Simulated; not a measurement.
# CrIr (P-6m2): convergence with smearing width

Aim: find how far smearing width must go before the results for CrIr settle, at r2SCAN. This setting moves, with any that are tied to it; all else stays.

Everything below comes from runs of the program. Logs are shortened: lines on timing, memory, paths and dates and some standing lists are left out, and cuts for length are marked.

**1. Starting point**

Symmetry: P-6m2, No. 187, hexagonal system. The conventional cell has a = 2.668 Å, b = 2.668 Å, c = 4.200 Å, α = 90.00°, β = 90.00°, γ = 120.00°. Around Ir (site symmetry -6m2) lie 6 Cr at 2.60 Å and 6 Ir at 2.67 Å. Cr (site symmetry -6m2) has 6 Ir at 2.60 Å and 6 Cr at 2.67 Å as nearest neighbours.

The cell comes from a database or a generator and needn't be the stable form of this composition.

**2. With smearing width 0.3 eV**

The input, input.yaml:

```yaml
crystal:
  lattice:
    - [2.6675331477, 0.0, 0.0]
    - [-1.3337665739, 2.3101514714, 0.0]
    - [0.0, 0.0, 4.19974315]
  atoms:
    - { symbol: Ir, position: [0.3333333333, 0.6666666667, 0.5], spin: 0.6 }
    - { symbol: Cr, position: [0.6666666667, 0.3333333333, 0.0], spin: 3.0 }
hamiltonian:
  xc: r2scan
  pseudopotentials: { kind: nc }
magnetization:
  spin_polarized: true
kpoints:
  mp_grid: { grid: [10, 10, 5] }
scf:
  occupations: { method: fermi_dirac, width: 0.3 }
output:
  forces: true
  stress: true
  eigenvalues: true
```

Potentials or basis: NC.

Command:

```sh
$ dft run input.yaml --threads 2 --pin off --max-ram 5632MiB --backend cpu --events-out ev --progress --plain --runs-dir out
```

The program printed:

```text
Warning: RAYON_NUM_THREADS=2 ignored (pool sized by the plan → 2); use --threads N
band count auto-derived: 23 (N_el = 31.0; filled up to band 16; 22 by the electrons, moments and atoms)
Engine: dft, aarch64-unknown-linux-gnu
Pseudopotentials: kind: nc
Pseudopotential: Ir, nc, valence charge 17, recommended cutoff 925.187132 eV (normal), Ir.nc.paw
Pseudopotential: Cr, nc, valence charge 14, recommended cutoff 1278.935154 eV (normal), Cr.nc.paw
Functional definition: r2SCAN
  parameter k0 = 0.174
  parameter k1 = 0.065
  parameter a1 = 4.9479
  exchange = r2scan_x(k0 = k0, k1 = k1, a1 = a1)
  correlation = r2scan_c
Crystal: 2 atoms, lattice volume = 25.881 Å³
Basis set: ecut = 1278.935154 eV, 2671 PW (Γ), exchange–correlation on 128×128×200 points (64 copies of the dense FFT grid, shifted against one another)
Bands: 23, of which v1, the nominal top of the filled ones, is band 16 counted from 1 (15 counted from 0)
Symmetry: 12 space group operations
Space group: P-6m2 (ITA 187), of the structure as read, at distance tolerance 3.0e-5 Å
Magnetic group: BNS 187.209 (UNI 1439), of the structure as read, at distance tolerance 3.0e-5 Å
k-points: 42 of 500 (time reversal used)
Non-local potential: Ir, projectors of the file, l = 0: 2, l = 1: 2, l = 2: 2, l = 3: 2
Non-local potential: Cr, projectors of the file, l = 0: 2, l = 1: 2, l = 2: 2, l = 3: 1
Initial density: superposition of atomic densities (chi_scale 0.1, normalization cell)
Starting moments: Σ|m| = 3.6 μB on 2 of 2 sites
Initial wavefunctions: pseudopotential atomic-orbital guess
Functional: x = r2scan, c = r2scan; τ floored in thin density (d = 2e-4 eV/Å³)
SCF iter   1: F=—  HF=-5947.178665 eV  |F-HF|=—  |Δ(HF+E_count)|=         —  Δρ=2.15e-1 (↑2.15e-1 ↓7.44e-2)  dr2=1.94e1  dr2_τ=1.04e1  dr2_m=2.90e0  M=1.834 μB ∫|m|=1.846 μB  β_m=0.30  ethr=3.10e-3  ⟨swp⟩=5.0  Hψ=8101  notcnv=0
preconditioner: auto → none  [metal: Δε(μ)=0.031 eV  Ē_g=11.210 eV  σ=0.300 eV  W_gap=0.03  n_scr=8 (ndim 8)  ℏωp=28.3 eV  f_vac=0.000  D(μ)=1.88/eV (n_scr^D=22)  sad-step TF]
SCF iter   2: F=—  HF=-5945.241853 eV  |F-HF|=—  |Δ(HF+E_count)|=    1.94e0  Δρ=7.01e-2 (↑7.01e-2 ↓5.44e-2)  dr2=7.47e-1  dr2_τ=5.41e0  dr2_m=7.13e-1  M=1.986 μB ∫|m|=2.091 μB  β_m=0.30  ethr=3.10e-3  ⟨swp⟩=2.8  Hψ=4466  notcnv=0  κ⁻¹=1.0e0(r=1)
SCF iter   3: F=—  HF=-5945.334897 eV  |F-HF|=—  |Δ(HF+E_count)|=   9.30e-2  Δρ=4.29e-2 (↑4.29e-2 ↓4.19e-2)  dr2=2.05e-1  dr2_τ=6.71e-2  dr2_m=3.55e-1  M=1.959 μB ∫|m|=2.094 μB  β_m=0.30  ethr=2.41e-3  ⟨swp⟩=1.9  Hψ=2966  notcnv=0  κ⁻¹=1.6e-2(r=2)
SCF iter   4: F=—  HF=-5945.383548 eV  |F-HF|=—  |Δ(HF+E_count)|=   4.87e-2  Δρ=3.39e-2 (↑2.58e-2 ↓3.39e-2)  dr2=2.95e-2  dr2_τ=6.81e-2  dr2_m=1.93e-1  M=1.896 μB ∫|m|=2.083 μB  β_m=0.30  ethr=6.60e-4  ⟨swp⟩=2.3  Hψ=2733  notcnv=0  κ⁻¹=6.9e-4(r=3)
SCF iter   5: F=—  HF=-5945.421464 eV  |F-HF|=—  |Δ(HF+E_count)|=   3.79e-2  Δρ=2.48e-2 (↑2.48e-2 ↓2.42e-2)  dr2=4.26e-3  dr2_τ=3.94e-2  dr2_m=1.41e-1  M=1.806 μB ∫|m|=2.023 μB  β_m=0.30  ethr=9.53e-5  ⟨swp⟩=2.6  Hψ=3384  notcnv=0  κ⁻¹=2.5e-5(r=4)
[... 15 lines left out ...]
SCF iter  19: F=—  HF=-5945.585199 eV  |F-HF|=—  |Δ(HF+E_count)|=   2.01e-8  Δρ=1.03e-5 (↑8.65e-6 ↓1.03e-5)  dr2=1.11e-8  dr2_τ=1.42e-8  dr2_m=1.29e-8  M=0.001 μB ∫|m|=0.001 μB  β_m=0.67  ethr=3.23e-10  ⟨swp⟩=2.9  Hψ=7004  notcnv=0  κ⁻¹=3.9e-6(r=8)
SCF iter  20: F=—  HF=-5945.585199 eV  |F-HF|=—  |Δ(HF+E_count)|=   3.25e-8  Δρ=3.72e-6 (↑3.72e-6 ↓3.58e-6)  dr2=1.65e-9  dr2_τ=9.65e-10  dr2_m=2.18e-9  M=0.000 μB ∫|m|=0.000 μB  β_m=0.30  ethr=3.58e-11  ⟨swp⟩=4.0  Hψ=6013  notcnv=0  κ⁻¹=1.6e-6(r=8)
SCF iter  21: F=—  HF=-5945.585199 eV  |F-HF|=—  |Δ(HF+E_count)|=   3.86e-9  Δρ=1.77e-6 (↑1.72e-6 ↓1.77e-6)  dr2=5.65e-10  dr2_τ=3.12e-10  dr2_m=5.83e-10  M=-0.000 μB ∫|m|=0.000 μB  β_m=0.70  ethr=5.31e-12  ⟨swp⟩=3.0  Hψ=4974  notcnv=0  κ⁻¹=1.0e-6(r=8)
SCF iter  22: F=—  HF=-5945.585199 eV  |F-HF|=—  |Δ(HF+E_count)|=  9.47e-10  Δρ=8.58e-7 (↑6.76e-7 ↓8.58e-7)  dr2=3.78e-11  dr2_τ=6.23e-11  dr2_m=1.24e-10  M=0.000 μB ∫|m|=0.000 μB  β_m=1.20  ethr=1.82e-12  ⟨swp⟩=3.0  Hψ=4589  notcnv=0  κ⁻¹=1.6e-6(r=8)
SCF iter  23: F=-5945.585199 eV  HF=-5945.585199 eV  |F-HF|=3.64e-12  |Δ(HF+E_count)|=  2.53e-10  Δρ=2.79e-7 (↑1.43e-7 ↓2.79e-7)  dr2=6.04e-12  dr2_τ=1.64e-11  dr2_m=5.06e-12  M=0.000 μB ∫|m|=0.000 μB  ethr=1.00e-12  ⟨swp⟩=3.0  Hψ=3838  notcnv=0
WARN: the starting moments were not kept: the SCF closed with an absolute magnetisation of 1.8e-5 μB, where they sum to 3.6 μB in size (2 sites). That is at most 0.1 of that sum. Measured as dr2_m measures the in/out step, that magnetisation stands 2.5e-10 eV from none, at or under the dr2_threshold of 1.0e-7 eV: it is no larger than a step whose dr2_m would equal this threshold. The system may hold no moment; this SCF shows only that its start led to no more than that. To try another start: raise the starting moments (crystal.atoms[].spin, magnetization.per_species, magnetization.initial_magnetization, or on a non-collinear deck that types none of these the spinor_matrix: blocks that start its atoms; where the total moment is fixed, keep their sum and leave initial_magnetization as it is; typed ones take the place of any that the run laid by itself, positive ones on a crystal's lanthanoids without a Hubbard term where scf.initial_density.shell_occupations: [] is typed) or, if the notice of its spin-set hold's release reads "site moments contracting" or "site moments show no strong build", lengthen the hold (scf.mixing.spin_hold: { on: { confirm: 4 } }). Each may lead to a state that holds a moment. A second SCF, from the converged charge density, with the starting moments and any scf.initial_density.shell_occupations laid on it anew, would have followed, and was not run: the deck does not ask for one (magnetization.retry_lost_moments is false, the default). To let it run, set magnetization.retry_lost_moments: true and run the deck again, where that key's refused combinations let it; where memory then withholds it, that run's warning says so.
SCF 1 converged in 23 iterations: F = -5945.585199 eV  dr2 = 6.04e-12
this state was not tested for a lower state beside it, because the mixer in use, unlike msr1, does not test its closes by its own steps (another_mixer; see scf.mixing.algorithm and scf.lower_state_search)
SCF converged after 23 iterations
Magnetization: 0.0000 μB (15.5000 up, 15.5000 down)
Absolute magnetization: 0.0000 μB (∫|ρ↑−ρ↓|)
Spin contamination: 0.0000 ħ² per cell (⟨S²⟩ above its minimum at these occupations)
Per-site moments (μB) at R_I (Å): [(-1.8501245418207557e-6, 1.074194010417481), (1.5133008899831849e-5, 1.074194010417481)]
Free energy (F): -5945.585199 eV
Harris-Foulkes:  -5945.585199 eV  (|F-HF|=3.64e-12)
Internal energy: -5944.980324 eV  (E = F + TS)
E sigma→0 (E₀):  -5945.282761 eV
Entropy (-TS):   -0.604876 eV (-302.438 meV/atom)
Fermi energy:    22.644521 eV
--- Per-component energies (eV) ---
  E_band       = -263.757836
  E_kinetic    = 1952.378318
  E_local      = -3154.123947  (includes V_loc(G=0)·N_el)
  E_nonlocal   = 15.960389
  E_hartree    = 902.680079
  E_xc         = -1390.570984
  E_vxc        = -943.426556  (∫ρ·V_xc dr)
  E_vtau       = 60.093816  (kinetic-family band-sum trace: ∫τ·v_τ [+ j·A + Jᵃ·Aᵃ] dr)
  E_ewald      = -4271.304179
  E_smearing   = -0.604876  (= −TS)
  E_closure    = 0.000000  (closes the sum)
  Σ components = -5945.585199   (vs F -5945.585199, Δ=0.00e0)
--- Forces (eV/Å), atoms counted from 1 ---
  atom   1  Ir     0.00000000     0.00000000     0.00000000
  atom   2  Cr     0.00000000    -0.00000000     0.00000000
  max |Σ_I F_I| component: 2.54e-17 eV/Å
--- Stress (GPa, compression-positive) ---
        1.957858       0.000000       0.000000
        0.000000       1.957858       0.000000
        0.000000       0.000000       0.617351
  P = ⅓ Tr σ = 1.5110 GPa (15.110 kbar)
--- Band table (eV; the first three rows and the last of 84) ---
  k-point 0 ↑: bands = ["-72.1197", "-51.9364", "-28.3395", "-27.9879", "-27.9879", "-22.1377", "-21.7886", "-21.7886", "12.2174", "15.8358", "19.0900", "19.0900", "21.2566", "21.4053", "21.4053", "22.3260", "22.3260", "22.9220", "24.2789", "24.2789", "32.0429", "38.2534", "42.2963"]
  k-point 1 ↑: bands = ["-72.1196", "-51.9368", "-28.3292", "-27.9877", "-27.9877", "-22.1554", "-21.7890", "-21.7890", "12.5614", "16.0089", "19.0190", "19.0190", "20.7444", "21.2455", "21.2455", "21.9431", "22.6312", "22.6312", "24.2823", "24.2823", "33.8342", "37.9420", "41.2962"]
  k-point 2 ↑: bands = ["-72.1196", "-51.9374", "-28.3124", "-27.9873", "-27.9873", "-22.1841", "-21.7896", "-21.7896", "13.2303", "16.5016", "18.9262", "18.9262", "19.0294", "20.9929", "20.9929", "21.3180", "23.2996", "23.2996", "24.0800", "24.0800", "36.7482", "37.7632", "40.8181"]
  k-point 41 ↓: bands = ["-72.0489", "-51.8546", "-28.6065", "-28.4574", "-28.1970", "-22.1392", "-22.0936", "-22.0546", "17.0172", "17.7668", "17.9858", "18.3971", "18.8381", "21.1316", "22.0937", "22.6957", "24.0790", "24.4580", "28.6672", "30.1379", "31.4978", "32.7472", "34.2845"]
```

Wall time 43 s (2 threads of Arm Neoverse V2, shared host); peak memory 0.57 GiB.

What came out:

```
Free energy            : -5945.5852 eV
Pressure               : 1.5 GPa
Band gap on the k mesh : none (metal or under the smearing width)
Net moment             : 0.00 μB per cell
Absolute moment        : 0.00 μB per cell
```

**3. With smearing width 0.2 eV**

Edit input.yaml of step 2 so:

```diff
@@ -16,3 +16,3 @@
 scf:
-  occupations: { method: fermi_dirac, width: 0.3 }
+  occupations: { method: fermi_dirac, width: 0.2 }
 output:
```

Potentials or basis: NC.

Command:

```sh
$ dft run input.yaml --threads 2 --pin off --max-ram 5632MiB --backend cpu --events-out ev --progress --plain --runs-dir out
```

Run time: 40 s. Hardware: 2 threads of Arm Neoverse V2, shared host; peak memory 0.56 GiB.

What came out:

| Quantity | Value |
| --- | --- |
| Free energy | -5945.4221 eV |
| Pressure | -0.2 GPa |
| Band gap on the k mesh | none (metal or under the smearing width) |
| Net moment | 0.00 μB per cell |
| Absolute moment | 0.00 μB per cell |

**4. With smearing width 0.15 eV**

Edit input.yaml of step 3 so:

```diff
@@ -16,3 +16,3 @@
 scf:
-  occupations: { method: fermi_dirac, width: 0.2 }
+  occupations: { method: fermi_dirac, width: 0.15 }
 output:
```

Command:

```sh
$ dft run input.yaml --threads 2 --pin off --max-ram 5632MiB --backend cpu --events-out ev --progress --plain --runs-dir out
```

Run time: 39 s. Hardware: 2 threads of Arm Neoverse V2, shared host; peak memory 0.57 GiB.

Results:

```
Free energy            : -5945.3678 eV
Pressure               : -0.7 GPa
Band gap on the k mesh : none (metal or under the smearing width)
Net moment             : 0.00 μB per cell
Absolute moment        : 0.00 μB per cell
```

**5. With smearing width 0.1 eV**

Edit input.yaml of step 4 so:

```diff
@@ -16,3 +16,3 @@
 scf:
-  occupations: { method: fermi_dirac, width: 0.15 }
+  occupations: { method: fermi_dirac, width: 0.1 }
 output:
```

Command:

```sh
$ dft run input.yaml --threads 2 --pin off --max-ram 5632MiB --backend cpu --events-out ev --progress --plain --runs-dir out
```

Wall time 47 s (2 threads of Arm Neoverse V2, shared host); peak memory 0.56 GiB.

What came out:

| Item | Value |
| --- | --- |
| Free energy | -5945.3292 eV |
| Pressure | -1.0 GPa |
| Band gap on the k mesh | none (metal or under the smearing width) |
| Net moment | 0.00 μB per cell |
| Absolute moment | 0.00 μB per cell |

**6. With smearing width 0.05 eV**

Edit input.yaml of step 5 so:

```diff
@@ -16,3 +16,3 @@
 scf:
-  occupations: { method: fermi_dirac, width: 0.1 }
+  occupations: { method: fermi_dirac, width: 0.05 }
 output:
```

Potentials or basis: NC.

Command:

```sh
$ dft run input.yaml --threads 2 --pin off --max-ram 5632MiB --backend cpu --events-out ev --progress --plain --runs-dir out
```

Run time: 44 s. Hardware: 2 threads of Arm Neoverse V2, shared host; peak memory 0.56 GiB.

The run converged. Its results:

```yaml
Free_energy: -5945.3049 eV
Pressure: -1.1 GPa
Band_gap_on_the_k_mesh: none (metal or under the smearing width)
Net_moment: 0.22 μB per cell
Absolute_moment: 0.27 μB per cell
Site_moments: Ir -0.02; Cr +0.23 μB
```

**7. With smearing width 0.025 eV**

Edit input.yaml of step 6 so:

```diff
@@ -16,3 +16,3 @@
 scf:
-  occupations: { method: fermi_dirac, width: 0.05 }
+  occupations: { method: fermi_dirac, width: 0.025 }
 output:
```

Command:

```sh
$ dft run input.yaml --threads 2 --pin off --max-ram 5632MiB --backend cpu --events-out ev --progress --plain --runs-dir out
```

Wall time 40 s (2 threads of Arm Neoverse V2, shared host); peak memory 0.57 GiB.

The run converged. Its results:

```yaml
Free_energy: -5945.2995 eV
Pressure: -1.1 GPa
Band_gap_on_the_k_mesh: none (metal or under the smearing width)
Net_moment: 0.26 μB per cell
Absolute_moment: 0.33 μB per cell
Site_moments: Ir -0.03; Cr +0.27 μB
```

**8. With smearing width 0.01 eV**

Edit input.yaml of step 7 so:

```diff
@@ -16,3 +16,3 @@
 scf:
-  occupations: { method: fermi_dirac, width: 0.025 }
+  occupations: { method: fermi_dirac, width: 0.01 }
 output:
```

Command:

```sh
$ dft run input.yaml --threads 2 --pin off --max-ram 5632MiB --backend cpu --events-out ev --progress --plain --runs-dir out
```

It took 48 s on 2 threads of Arm Neoverse V2, shared host; peak memory 0.56 GiB.

Results (log left out):

| Item | Value |
| --- | --- |
| Free energy | -5945.2982 eV |
| Pressure | -1.1 GPa |
| Band gap on the k mesh | none (metal or under the smearing width) |
| Net moment | -0.26 μB per cell |
| Absolute moment | 0.34 μB per cell |
| Site moments | Ir +0.03; Cr -0.28 μB |

**9. With smearing width 0.005 eV**

Edit input.yaml of step 8 so:

```diff
@@ -16,3 +16,3 @@
 scf:
-  occupations: { method: fermi_dirac, width: 0.01 }
+  occupations: { method: fermi_dirac, width: 0.005 }
 output:
```

Potentials or basis: NC.

Command:

```sh
$ dft run input.yaml --threads 2 --pin off --max-ram 5632MiB --backend cpu --events-out ev --progress --plain --runs-dir out
```

Wall time 55 s (2 threads of Arm Neoverse V2, shared host); peak memory 0.56 GiB.

The run converged. Its results:

```
Free energy            : -5945.2981 eV
Pressure               : -1.1 GPa
Band gap on the k mesh : none (metal or under the smearing width)
Net moment             : 0.26 μB per cell
Absolute moment        : 0.34 μB per cell
Site moments           : Ir -0.03; Cr +0.28 μB
```

**10. Summary**

```tsv
smearing width	energy less the tightest run, at zero smearing (meV/atom)	pressure (GPa)	absolute moment (μB)	SCF cycles	CPU time (s)	peak memory (GiB)
0.3 eV	7.61	1.51	0.00	23	84	0.57
0.2 eV	0.88	-0.16	0.00	21	79	0.56
0.15 eV	-0.31	-0.68	0.00	21	78	0.57
0.1 eV	0.12	-1.02	0.00	25	93	0.56
0.05 eV	0.35	-1.09	0.27	23	87	0.56
0.025 eV	0.03	-1.10	0.33	21	79	0.57
0.01 eV	-0.02	-1.13	0.34	24	93	0.56
0.005 eV	0.00	-1.13	0.34	31	110	0.56
```

Against the tightest run, the energy stays within 1 meV/atom from 0.2 eV on; the pressure stays within 0.1 GPa from 0.05 eV on; the absolute moment stays within 0.02 μB from 0.025 eV on. Narrower smearing needs a denser k mesh, so at a fixed mesh the narrowest width isn't the most accurate. The tightest run that finished is the yardstick and may itself not be fully converged.

